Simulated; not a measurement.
# Os: stress in a strained cell, part 2 of 2

Aim: deform Os (equal xx and yy strain of -1 %) and compute stress, forces and field gradients with LAPW, PAW and all-electron datasets made for the crystal.

DFT PBEsol; a database cell (COD). «Crystal datasets» are all-electron PAW datasets made for this crystal. The steps go on from the part before.

## 5. All-electron PAW on datasets made for the crystal

File input.yaml:

```yaml
crystal:
  lattice:
    - [0.0, 1.92555, 1.945]
    - [1.92555, 0.0, 1.945]
    - [1.92555, 1.92555, 0.0]
  atoms:
    - { symbol: Os, position: [0.0, 0.0, 0.0] }
kpoints:
  mp_grid: { grid: [14, 14, 14] }
scf:
  occupations: { method: fermi_dirac, width: 0.03 }
hamiltonian:
  xc: pbesol
  pseudopotentials: { kind: all_electron, datasets: crystal }
output:
  forces: true
  stress: true
  eigenvalues: true
  efg: { contact_densities: true }
```

Started as:

```sh
> dft run input.yaml --threads 1 --pin off --max-ram 3072MiB --backend cpu --events-out ev --progress --plain --runs-dir out
```

Standard output:

```text
hamiltonian.pseudopotentials.datasets: crystal makes datasets for this crystal and solves the spheres of its atoms anew in each pass: cutoff 300.0 eV, the density's 1200.0 eV; for an error of 0.50 meV an atom under PBE, 0.5 meV for the cell; an energy difference from a run of another recipe may be off by several times the error for the cell, under r2SCAN by more, where some 0.1 meV an atom stays at smaller errors; Os in spheres of 1.360 Å, 8 of its electrons in bands, 22 on its site; only band paths and densities of states list, in semicore columns, the levels of the semicore shells that are solved separately: 4f of Os, 5s of Os, 5p of Os
Os: output.efg is read without spin–orbit coupling, which moves field gradients at and beside such atoms by some per cent and up to a factor of two; PAW files take it under magnetization.noncollinear and magnetization.spin_orbit
Engine: dft
Pseudopotentials: kind: all_electron
Pseudopotential: Os, paw, valence charge 30, recommended cutoff 300 eV (normal), Koelling and Harmon's equation, gaussian nucleus
Functional definition: PBEsol
  exchange = pbesol_x
  correlation = pbesol_c
Crystal: 1 atoms, lattice volume = 14.423 Å³
Basis set: ecut = 300 eV, 169 PW (Γ), exchange–correlation on 32×32×32 points (8 copies of the dense FFT grid, shifted against one another)
Bands: 8, of which v1, the nominal top of the filled ones, is band 4 counted from 1 (3 counted from 0)
Symmetry: 16 space group operations
Space group: I4/mmm (ITA 139), of the structure as read, at distance tolerance 2.4e-5 Å
k-points: 244 of 2744
Non-local potential: Os, projectors of the file, l = 0: 1, l = 1: 1, l = 2: 2
PAW form: soft (Blöchl's): semilocal exchange-correlation on the pseudo side does not see the compensation charge
PAW one-centre angular grid: Os, 590 points (default); XC on its mesh's 1813 points in the sphere
Initial density: superposition of atomic densities (neutral atoms: chi_scale 0, normalization atom)
Initial wavefunctions: pseudopotential atomic-orbital guess
Functional: x = pbesol(κ = 0.804, μ = 0.12345679012345678), c = pbesol(β = 0.046)
iter 1 solved again at ethr=3.34e-2 eV; its pass at ethr=1.00e-1 eV (dr2=2.67e0 eV) is discarded
SCF iter   1: F=—  HF=-469293.104291 eV  |F-HF|=—  |Δ(HF+E_count)|=         —  Δρ=1.39e-1  dr2=2.76e0  ethr=3.34e-2  ⟨swp⟩=2.1  Hψ=11971  notcnv=0
preconditioner: auto → none  [metal: Δε(μ)=0.008 eV  Ē_g=11.678 eV  σ=0.030 eV  W_gap=0.06  n_scr=0 (ndim 8)  ℏωp=27.7 eV  f_vac=0.000  D(μ)=1.23/eV (n_scr^D=14)]
iter 2 solved again at ethr=8.64e-4 eV; its pass at ethr=3.34e-2 eV (dr2=6.92e-2 eV) is discarded
SCF iter   2: F=—  HF=-469292.328641 eV  |F-HF|=—  |Δ(HF+E_count)|=   7.76e-1  Δρ=2.29e-2  dr2=6.73e-2  ethr=8.64e-4  ⟨swp⟩=3.3  Hψ=8443  notcnv=0  defer=49
SCF iter   3: F=—  HF=-469292.281182 eV  |F-HF|=—  |Δ(HF+E_count)|=   4.75e-2  Δρ=5.17e-3  dr2=2.56e-3  ethr=8.42e-4  ⟨swp⟩=2.2  Hψ=3958  notcnv=0  defer=26
SCF iter   4: F=—  HF=-469292.275729 eV  |F-HF|=—  |Δ(HF+E_count)|=   5.45e-3  Δρ=6.01e-4  dr2=2.42e-5  ethr=3.20e-5  ⟨swp⟩=2.3  Hψ=5404  notcnv=0  defer=12
SCF iter   5: F=—  HF=-469292.276160 eV  |F-HF|=—  |Δ(HF+E_count)|=   4.31e-4  Δρ=1.91e-4  dr2=8.75e-7  ethr=3.03e-7  ⟨swp⟩=3.0  Hψ=5555  notcnv=0  defer=2
SCF iter   6: F=—  HF=-469292.276161 eV  |F-HF|=—  |Δ(HF+E_count)|=   7.78e-7  Δρ=5.66e-5  dr2=9.30e-8  ethr=1.09e-8  ⟨swp⟩=2.1  Hψ=2981  notcnv=0  defer=1
SCF iter   7: F=—  HF=-469292.276161 eV  |F-HF|=—  |Δ(HF+E_count)|=   9.63e-8  Δρ=1.99e-5  dr2=3.13e-8  ethr=1.16e-9  ⟨swp⟩=2.1  Hψ=2990  notcnv=0  defer=1
SCF iter   8: F=-469292.276161 eV  HF=-469292.276161 eV  |F-HF|=1.16e-10  |Δ(HF+E_count)|=   1.28e-8  Δρ=8.99e-7  dr2=1.01e-10  ethr=3.92e-10  ⟨swp⟩=2.0  Hψ=2959  notcnv=0  defer=1
SCF 1 converged in 8 iterations: F = -469292.276167 eV  dr2 = 1.01e-10
  Residual-converged pass: ⟨swp⟩=3.0  Hψ=3777  notcnv=0  max |occ|·‖R‖ = 3.7e-6 eV (tolerance 3.7e-6 eV)  dr2=1.16e-10  dr2_onsite=9.58e-11  max |Δocc| = 1.4e-10
SCF converged after 8 iterations
Free energy (F): -469292.276167 eV
Harris-Foulkes:  -469292.276167 eV  (|F-HF|=1.16e-10)
Internal energy: -469292.271742 eV  (E = F + TS)
E sigma→0 (E₀):  -469292.273954 eV
Entropy (-TS):   -0.004424 eV (-4.424 meV/atom)
Past the cutoff: the bands carry plane waves up to 1.75 times it, of which those up to 1.5 times it add -0.000339 eV an atom, each by itself; the spheres take 0.000177 eV an atom off the energy for waves past 1.75 times it
By the cutoff:   a pressure is off by up to 0.007 GPa (1.2 times the spheres' own share and the shells' term, over an atom's volume, and 0.004 GPa: a bound that held against runs at twice the plane waves)
Past the cutoffs: a stress includes 0.0026 GPa for waves and charges beyond them, in addition to the slope of what the spheres take
In the spheres:  the bands' charges fall short by 8.7e-7 e at most (sound up to 1e-3), those of shells solved beside the bands by 7.3e-8 e (sound up to 5e-4)
Fermi energy:    31.256079 eV
--- Per-component energies (eV) ---
  The terms above E_closure are by the made datasets' own strengths, without shells solved beside the bands.
--- Forces (eV/Å), atoms counted from 1 ---
  atom   1  Os     0.00000000     0.00000000     0.00000000
  max |Σ_I F_I| component: 3.94e-31 eV/Å
--- Stress (GPa, compression-positive) ---
      -12.158005       0.000000      -0.000000
        0.000000     -12.158005      -0.000000
       -0.000000      -0.000000     -14.744317
  P = ⅓ Tr σ = -13.0201 GPa (-130.201 kbar)
  It holds what live shells' own plane waves past their cutoff add
--- PAW observables at the nuclei: V_zz in 10²¹ V/m², potentials from the cell's mean, atoms counted from 1 ---
  atom   1  Os V_zz =    -0.108850   η = 0.0000   by run symmetry: allowed
            electrostatic potential = -15465.936178 V   contact ρ = 10292931.471608 e/Å³
--- Band table (eV; the first three rows and the last of 244) ---
  k-point 0: bands = ["20.7048", "28.3313", "28.4731", "28.4731", "31.2691", "31.4512", "44.6604"]
  k-point 1: bands = ["20.9375", "28.2679", "28.4992", "28.5765", "31.1985", "31.3715", "45.0851"]
  k-point 2: bands = ["21.5917", "27.9617", "28.7192", "28.8190", "31.0919", "31.2333", "46.1280"]
  k-point 243: bands = ["23.9706", "24.6923", "33.4076", "33.6498", "34.3345", "34.3345", "42.8972"]
```

Wall time 8.3 s (1 thread of Intel Xeon 6975P-C (Granite Rapids), shared host); peak memory 0.53 GiB.

In short: pressure -13.02 GPa; no gap; Vzz Os -0.11 (η = 0.00) (10²¹ V/m²).

## 6. Stress and forces compared

Stress (GPa, compression positive):

| method | xx | yy | zz | yz | xz | xy |
| --- | --- | --- | --- | --- | --- | --- |
| LAPW | -12.16 | -12.16 | -14.75 | 0.00 | 0.00 | 0.00 |
| PAW | -12.18 | -12.18 | -14.77 | 0.00 | 0.00 | 0.00 |
| crystal datasets | -12.16 | -12.16 | -14.74 | 0.00 | 0.00 | 0.00 |

| method | pressure (GPa) | Vzz Os (10²¹ V/m²) | SCF cycles, all passes |
| --- | --- | --- | --- |
| LAPW | -13.02 | – | 8 |
| PAW | -13.04 | -0.11 | 6 |
| crystal datasets | -13.02 | -0.11 | 8 |

## 7. What came out

This closing draws on all 2 parts.

```
                                 quantity                                                 value
                                 pressure  LAPW -13.02, PAW -13.04, crystal datasets -13.02 GPa
largest shear or deviatoric stress (LAPW)                                              1.72 GPa
```

The largest part of the stress beyond the pressure is 1.72 GPa in size, in the zz component. No run of the undeformed cell stands beside it, so the pressure holds what the given cell had before the change. PAW: stress within 0.02 GPa of LAPW. Crystal datasets: stress within 0.01 GPa of LAPW. Spin-orbit coupling is left out, though the cell holds Os; in elements this heavy it can shift bands and gaps by tenths of an eV.
